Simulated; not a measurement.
**C3H5B: a spread of methods and bases**

How do the results and run time of C3H5B respond when the settings are drawn wide?

Program: an electronic-structure code, Gaussian basis. Level of theory: the settings change from run to run. These are calculated values, not measurements.

### Step 1. The relaxed structure

The geometry comes from an earlier relaxation with PBE0-D4 in a triple-zeta def2 set; it is a stationary point, not always the lowest conformer.

SMILES `BCC#C`, 9 atoms, charge 0, spin multiplicity 1.

Atoms are counted from 1 here; the program's logs count them from 0.

Bond lengths: B1–C2 1.562 Å, B1–H5 1.197 Å, B1–H6 1.194 Å, C2–C3 1.448 Å, C2–H7 1.101 Å, C2–H8 1.101 Å, C3–C4 1.201 Å, C4–H9 1.064 Å. Angles: C2–B1–H5 117.7°, C2–B1–H6 122.4°, H5–B1–H6 119.9°, B1–C2–C3 118.0°, B1–C2–H7 106.7°, B1–C2–H8 106.9°, C3–C2–H7 110.5°, C3–C2–H8 110.6°, H7–C2–H8 102.9°, C2–C3–C4 179.0°, C3–C4–H9 179.9°.

### Step 2. rPW86-PBE/6-31++G**

This run has charge -1, multiplicity 2, atoms shaken by 0.03 Å, D3(BJ) dispersion.

Contents of in.yaml:

```yaml
crystal:
  periodic: [false, false, false]
  atoms:
    - {symbol: B, position_ang: [-0.426936, 0.921770, -1.083900]}
    - {symbol: C, position_ang: [0.320932, -0.352854, -0.521011]}
    - {symbol: C, position_ang: [0.155407, -0.517319, 0.922775]}
    - {symbol: C, position_ang: [0.033141, -0.607715, 2.143659]}
    - {symbol: H, position_ang: [-0.305550, 1.038126, -2.355189]}
    - {symbol: H, position_ang: [-0.984076, 1.742135, -0.540558]}
    - {symbol: H, position_ang: [1.414044, -0.365414, -0.771040]}
    - {symbol: H, position_ang: [-0.089524, -1.227671, -1.020581]}
    - {symbol: H, position_ang: [-0.072098, -0.689424, 3.195646]}
basis:
  gaussian: {orbitals: "6-31++G**"}
total_charge: -1
magnetization: {spin_polarized: true, initial_magnetization: 1}
hamiltonian: {xc: {name: rPW86-PBE}, dispersion: d3bj}
output: {forces: true}
```

Command:

```sh
$ dft run in.yaml --threads 2 --pin off --events-out ev --progress --plain --max-ram 4352MiB
```

Log, cut to the lines that bear on the results:

```text
Functional definition: rPW86-PBE
  name "rPW86-PBE"
  cite "Murray, Lee & Langreth, J. Chem. Theory Comput. 5, 2754 (2009) doi:10.1021/ct900365q"
  cite "Perdew, Burke & Ernzerhof, Phys. Rev. Lett. 77, 3865 (1996) doi:10.1103/PhysRevLett.77.3865"
  parent pbe
[...]
1057 factors; their error is unknown
[...]
mean field -3875.58605914 eV, -142.4251607069 hartree, gradient 3.4e-6 eV, S^2 0.752560; 10 other end points of the search recorded, 0 dependent functions left out
[...]
reference -3875.58619217 eV, -142.4251655954 hartree; 15, 14 occupied and 91, 92 virtual orbitals, 1057 factors
Total energy: -3875.73173211 eV, -142.4305140898 hartree
Atom 0 at    -0.426936     0.921770    -1.083900 Å, force     0.680665    -0.371003    -3.089210 eV/Å
Atom 1 at     0.320932    -0.352854    -0.521011 Å, force     0.495442    -0.239396     0.929958 eV/Å
Atom 2 at     0.155407    -0.517319     0.922775 Å, force     0.212567    -0.147239     0.367264 eV/Å
Atom 3 at     0.033141    -0.607715     2.143659 Å, force     0.107659    -0.040846    -0.652254 eV/Å
Atom 4 at    -0.305550     1.038126    -2.355189 Å, force    -0.127690    -0.049587     0.908691 eV/Å
Atom 5 at    -0.984076     1.742135    -0.540558 Å, force    -0.893276     1.302630     1.295903 eV/Å
Atom 6 at     1.414044    -0.365414    -0.771040 Å, force    -0.242362     0.055902     0.121158 eV/Å
Atom 7 at    -0.089524    -1.227671    -1.020581 Å, force    -0.144587    -0.517704    -0.220627 eV/Å
Atom 8 at    -0.072098    -0.689424     3.195646 Å, force    -0.088418     0.007243     0.339118 eV/Å
Dipole moment:     0.576646    -0.940139     0.977648 e Å
```

It took 23 s on 2 threads of INTEL XEON PLATINUM 8581C at 2.10GHz, shared host.

Largest force 3.185 eV/Å, ⟨S²⟩ 0.753.

### Step 3. B97/def2-TZVP

Contents of in.yaml:

```yaml
crystal:
  periodic: [false, false, false]
  atoms:
    - {symbol: B, position_ang: [-0.396789, 0.893414, -1.155045]}
    - {symbol: C, position_ang: [0.306778, -0.329879, -0.485412]}
    - {symbol: C, position_ang: [0.173479, -0.490161, 0.947704]}
    - {symbol: C, position_ang: [0.051673, -0.606489, 2.136333]}
    - {symbol: H, position_ang: [-0.286199, 1.018212, -2.340233]}
    - {symbol: H, position_ang: [-1.026591, 1.690554, -0.528477]}
    - {symbol: H, position_ang: [1.369212, -0.280574, -0.771511]}
    - {symbol: H, position_ang: [-0.047876, -1.230691, -1.010095]}
    - {symbol: H, position_ang: [-0.055186, -0.710684, 3.189739]}
basis:
  gaussian: {orbitals: def2-TZVP}
hamiltonian: {xc: {name: B97}}
```

Launched as before.

Log, cut to the lines that bear on the results:

```text
Functional definition: B97
  name "B97"
  cite "Becke, J. Chem. Phys. 107, 8554 (1997) doi:10.1063/1.475007"
[...]
      + integral(e_c_pw_opposite_spin*poly(b97_u_opposite, cos0, cos1, cos2))
929 factors; their error is unknown
[...]
mean field -3866.27862238 eV, -142.0831187146 hartree, gradient 2.0e-5 eV, S^2 0.000000; 0 other end points of the search recorded, 0 dependent functions left out
reference -3866.27864957 eV, -142.0831197140 hartree; 14, 14 occupied and 140, 140 virtual orbitals, 929 factors
Total energy: -3866.27864957 eV, -142.0831197140 hartree
```

Wall time 2.1 s (2 threads of INTEL XEON PLATINUM 8581C at 2.10GHz, shared host).

### Step 4. SVWN5/def2-TZVP

This run has charge +1, multiplicity 2, restricted open-shell orbitals.

in.yaml: that of step 3 with these lines changed.

```diff
@@ -14,2 +14,5 @@
   gaussian: {orbitals: def2-TZVP}
-hamiltonian: {xc: {name: B97}}
+total_charge: 1
+magnetization: {spin_polarized: false, initial_magnetization: 1}
+hamiltonian: {xc: {name: SVWN5}}
+output: {forces: true}
```

The command is unchanged.

Log, cut to the lines that bear on the results:

```text
Functional definition: SVWN5
  name "SVWN5"
  cite "Dirac, Proc. Camb. Phil. Soc. 26, 376 (1930) doi:10.1017/S0305004100016108"
  cite "Slater, Phys. Rev. 81, 385 (1951) doi:10.1103/PhysRev.81.385"
  cite "Vosko, Wilk & Nusair, Can. J. Phys. 58, 1200 (1980) doi:10.1139/p80-159"
[...]
929 factors; their error is unknown
[...]
mean field -3819.41295498 eV, -140.3608372045 hartree, gradient 1.7e-5 eV, S^2 0.750000; 9 other end points of the search recorded, 0 dependent functions left out
[...]
reference -3819.41299487 eV, -140.3608386703 hartree; 14, 13 occupied and 140, 141 virtual orbitals, 929 factors
Total energy: -3819.41299487 eV, -140.3608386703 hartree
Atom 0 at    -0.396789     0.893414    -1.155045 Å, force    -0.805339     1.239587    -0.063726 eV/Å
Atom 1 at     0.306778    -0.329879    -0.485412 Å, force     0.549917    -1.452997     2.462618 eV/Å
Atom 2 at     0.173479    -0.490161     0.947704 Å, force     0.385822     0.827648    -5.590970 eV/Å
Atom 3 at     0.051673    -0.606489     2.136333 Å, force    -0.311918    -0.233087     2.786969 eV/Å
Atom 4 at    -0.286199     1.018212    -2.340233 Å, force     0.311714    -0.404614    -0.275477 eV/Å
Atom 5 at    -1.026591     1.690554    -0.528477 Å, force     0.020165    -0.095583     0.253678 eV/Å
Atom 6 at     1.369212    -0.280574    -0.771511 Å, force     0.419126     0.421562    -0.101827 eV/Å
Atom 7 at    -0.047876    -1.230691    -1.010095 Å, force    -0.504845    -0.201899    -0.255804 eV/Å
Atom 8 at    -0.055186    -0.710684     3.189739 Å, force    -0.064641    -0.100617     0.784539 eV/Å
Dipole moment:     0.070132    -0.139181     0.138410 e Å
```

Run time: 3.3 s. Hardware: 2 threads of INTEL XEON PLATINUM 8581C at 2.10GHz, shared host.

Largest force 5.665 eV/Å.

### Step 5. revPBE0/def2-TZVPP

Options: atoms shaken by 0.15 Å, D3(BJ) with three-body dispersion, high accuracy, the search for lower states set to off.

Contents of in.yaml:

```yaml
crystal:
  periodic: [false, false, false]
  atoms:
    - {symbol: B, position_ang: [-0.330103, 0.839828, -1.065379]}
    - {symbol: C, position_ang: [0.317253, -0.257714, -0.660506]}
    - {symbol: C, position_ang: [0.263593, -0.530710, 1.103794]}
    - {symbol: C, position_ang: [-0.095808, -0.416114, 2.300011]}
    - {symbol: H, position_ang: [-0.218337, 1.088591, -2.564341]}
    - {symbol: H, position_ang: [-1.023941, 1.797403, -0.357401]}
    - {symbol: H, position_ang: [1.140931, -0.319053, -1.042372]}
    - {symbol: H, position_ang: [-0.009385, -1.324838, -1.105625]}
    - {symbol: H, position_ang: [0.023448, -0.576828, 3.139078]}
basis:
  gaussian: {orbitals: def2-TZVPP}
hamiltonian: {xc: {name: revPBE0}, dispersion: d3bjatm}
accuracy: high
scf: {lower_state_search: off}
```

The command is unchanged.

Log, cut to the lines that bear on the results:

```text
Functional definition: revPBE0
  name "revPBE0"
  cite "Zhang & Yang, Phys. Rev. Lett. 80, 890 (1998) doi:10.1103/PhysRevLett.80.890"
  cite "Adamo & Barone, J. Chem. Phys. 110, 6158 (1999) doi:10.1063/1.478522"
  cite "Perdew, Burke & Ernzerhof, Phys. Rev. Lett. 77, 3865 (1996) doi:10.1103/PhysRevLett.77.3865"
[...]
3310 factors; integrals over basis functions are off by at most 2.7e-8 eV
[...]
mean field -3860.28132627 eV, -141.8627221479 hartree, gradient 1.0e-8 eV, S^2 0.000000; 0 other end points of the search recorded, 0 dependent functions left out
reference -3860.28132997 eV, -141.8627222838 hartree; 14, 14 occupied and 180, 180 virtual orbitals, 3310 factors
Total energy: -3860.63728091 eV, -141.8758032394 hartree
Checks for a lower state left out: stability, starts, cluster_reference, orbital_swaps, neighbouring_geometries, increment
```

Run time: 5.5 s. Hardware: 2 threads of INTEL XEON PLATINUM 8581C at 2.10GHz, shared host; peak memory 0.69 GiB.

### Step 6. revPBE0/x2c-TZVPPall

Options: a grid of angular degree 11, D3(BJ) with three-body dispersion, high accuracy.

Contents of in.yaml:

```yaml
crystal:
  periodic: [false, false, false]
  atoms:
    - {symbol: B, position_ang: [-0.396789, 0.893414, -1.155045]}
    - {symbol: C, position_ang: [0.306778, -0.329879, -0.485412]}
    - {symbol: C, position_ang: [0.173479, -0.490161, 0.947704]}
    - {symbol: C, position_ang: [0.051673, -0.606489, 2.136333]}
    - {symbol: H, position_ang: [-0.286199, 1.018212, -2.340233]}
    - {symbol: H, position_ang: [-1.026591, 1.690554, -0.528477]}
    - {symbol: H, position_ang: [1.369212, -0.280574, -0.771511]}
    - {symbol: H, position_ang: [-0.047876, -1.230691, -1.010095]}
    - {symbol: H, position_ang: [-0.055186, -0.710684, 3.189739]}
basis:
  gaussian: {orbitals: x2c-TZVPPall, final_grid: {core_spheres: 5, valence_spheres: 4, degree: 11}}
hamiltonian: {xc: {name: revPBE0}, dispersion: d3bjatm}
accuracy: high
output: {forces: true}
```

Launched as before.

Log, cut to the lines that bear on the results:

```text
Functional definition: revPBE0
  name "revPBE0"
  cite "Zhang & Yang, Phys. Rev. Lett. 80, 890 (1998) doi:10.1103/PhysRevLett.80.890"
  cite "Adamo & Barone, J. Chem. Phys. 110, 6158 (1999) doi:10.1063/1.478522"
  cite "Perdew, Burke & Ernzerhof, Phys. Rev. Lett. 77, 3865 (1996) doi:10.1103/PhysRevLett.77.3865"
[...]
3280 factors; integrals over basis functions are off by at most 5.4e-9 eV
[...]
mean field -3867.30469409 eV, -142.1208261546 hartree, gradient 3.6e-8 eV, S^2 0.000000; 0 other end points of the search recorded, 0 dependent functions left out
[...]
reference -3867.30469896 eV, -142.1208263334 hartree; 14, 14 occupied and 180, 180 virtual orbitals, 3280 factors
Total energy: -3867.62609866 eV, -142.1326375546 hartree
Relativity: scalar
Atom 0 at    -0.396789     0.893414    -1.155045 Å, force    -0.078694     0.151212    -0.115580 eV/Å
Atom 1 at     0.306778    -0.329879    -0.485412 Å, force     0.003340     0.008061    -0.051159 eV/Å
Atom 2 at     0.173479    -0.490161     0.947704 Å, force     0.046917    -0.065050    -0.019793 eV/Å
Atom 3 at     0.051673    -0.606489     2.136333 Å, force    -0.044550     0.023954     0.174529 eV/Å
Atom 4 at    -0.286199     1.018212    -2.340233 Å, force     0.011410    -0.021137     0.008821 eV/Å
Atom 5 at    -1.026591     1.690554    -0.528477 Å, force     0.022645    -0.040580     0.015603 eV/Å
Atom 6 at     1.369212    -0.280574    -0.771511 Å, force     0.020656    -0.014977     0.005798 eV/Å
Atom 7 at    -0.047876    -1.230691    -1.010095 Å, force     0.003827    -0.024155     0.003073 eV/Å
Atom 8 at    -0.055186    -0.710684     3.189739 Å, force     0.014447    -0.017328    -0.021291 eV/Å
Dipole moment:     0.065709    -0.062035    -0.143240 e Å
```

Run time: 9 s. Hardware: 2 threads of INTEL XEON PLATINUM 8581C at 2.10GHz, shared host; peak memory 0.9 GiB.

Largest force 0.206 eV/Å, dipole 0.81 D.

(Continued in part 2 of 2.)

Hardware used for the timed runs behind this: 2 threads of Intel Xeon Platinum 8581C. The machines were shared with other jobs. The program was a development build.
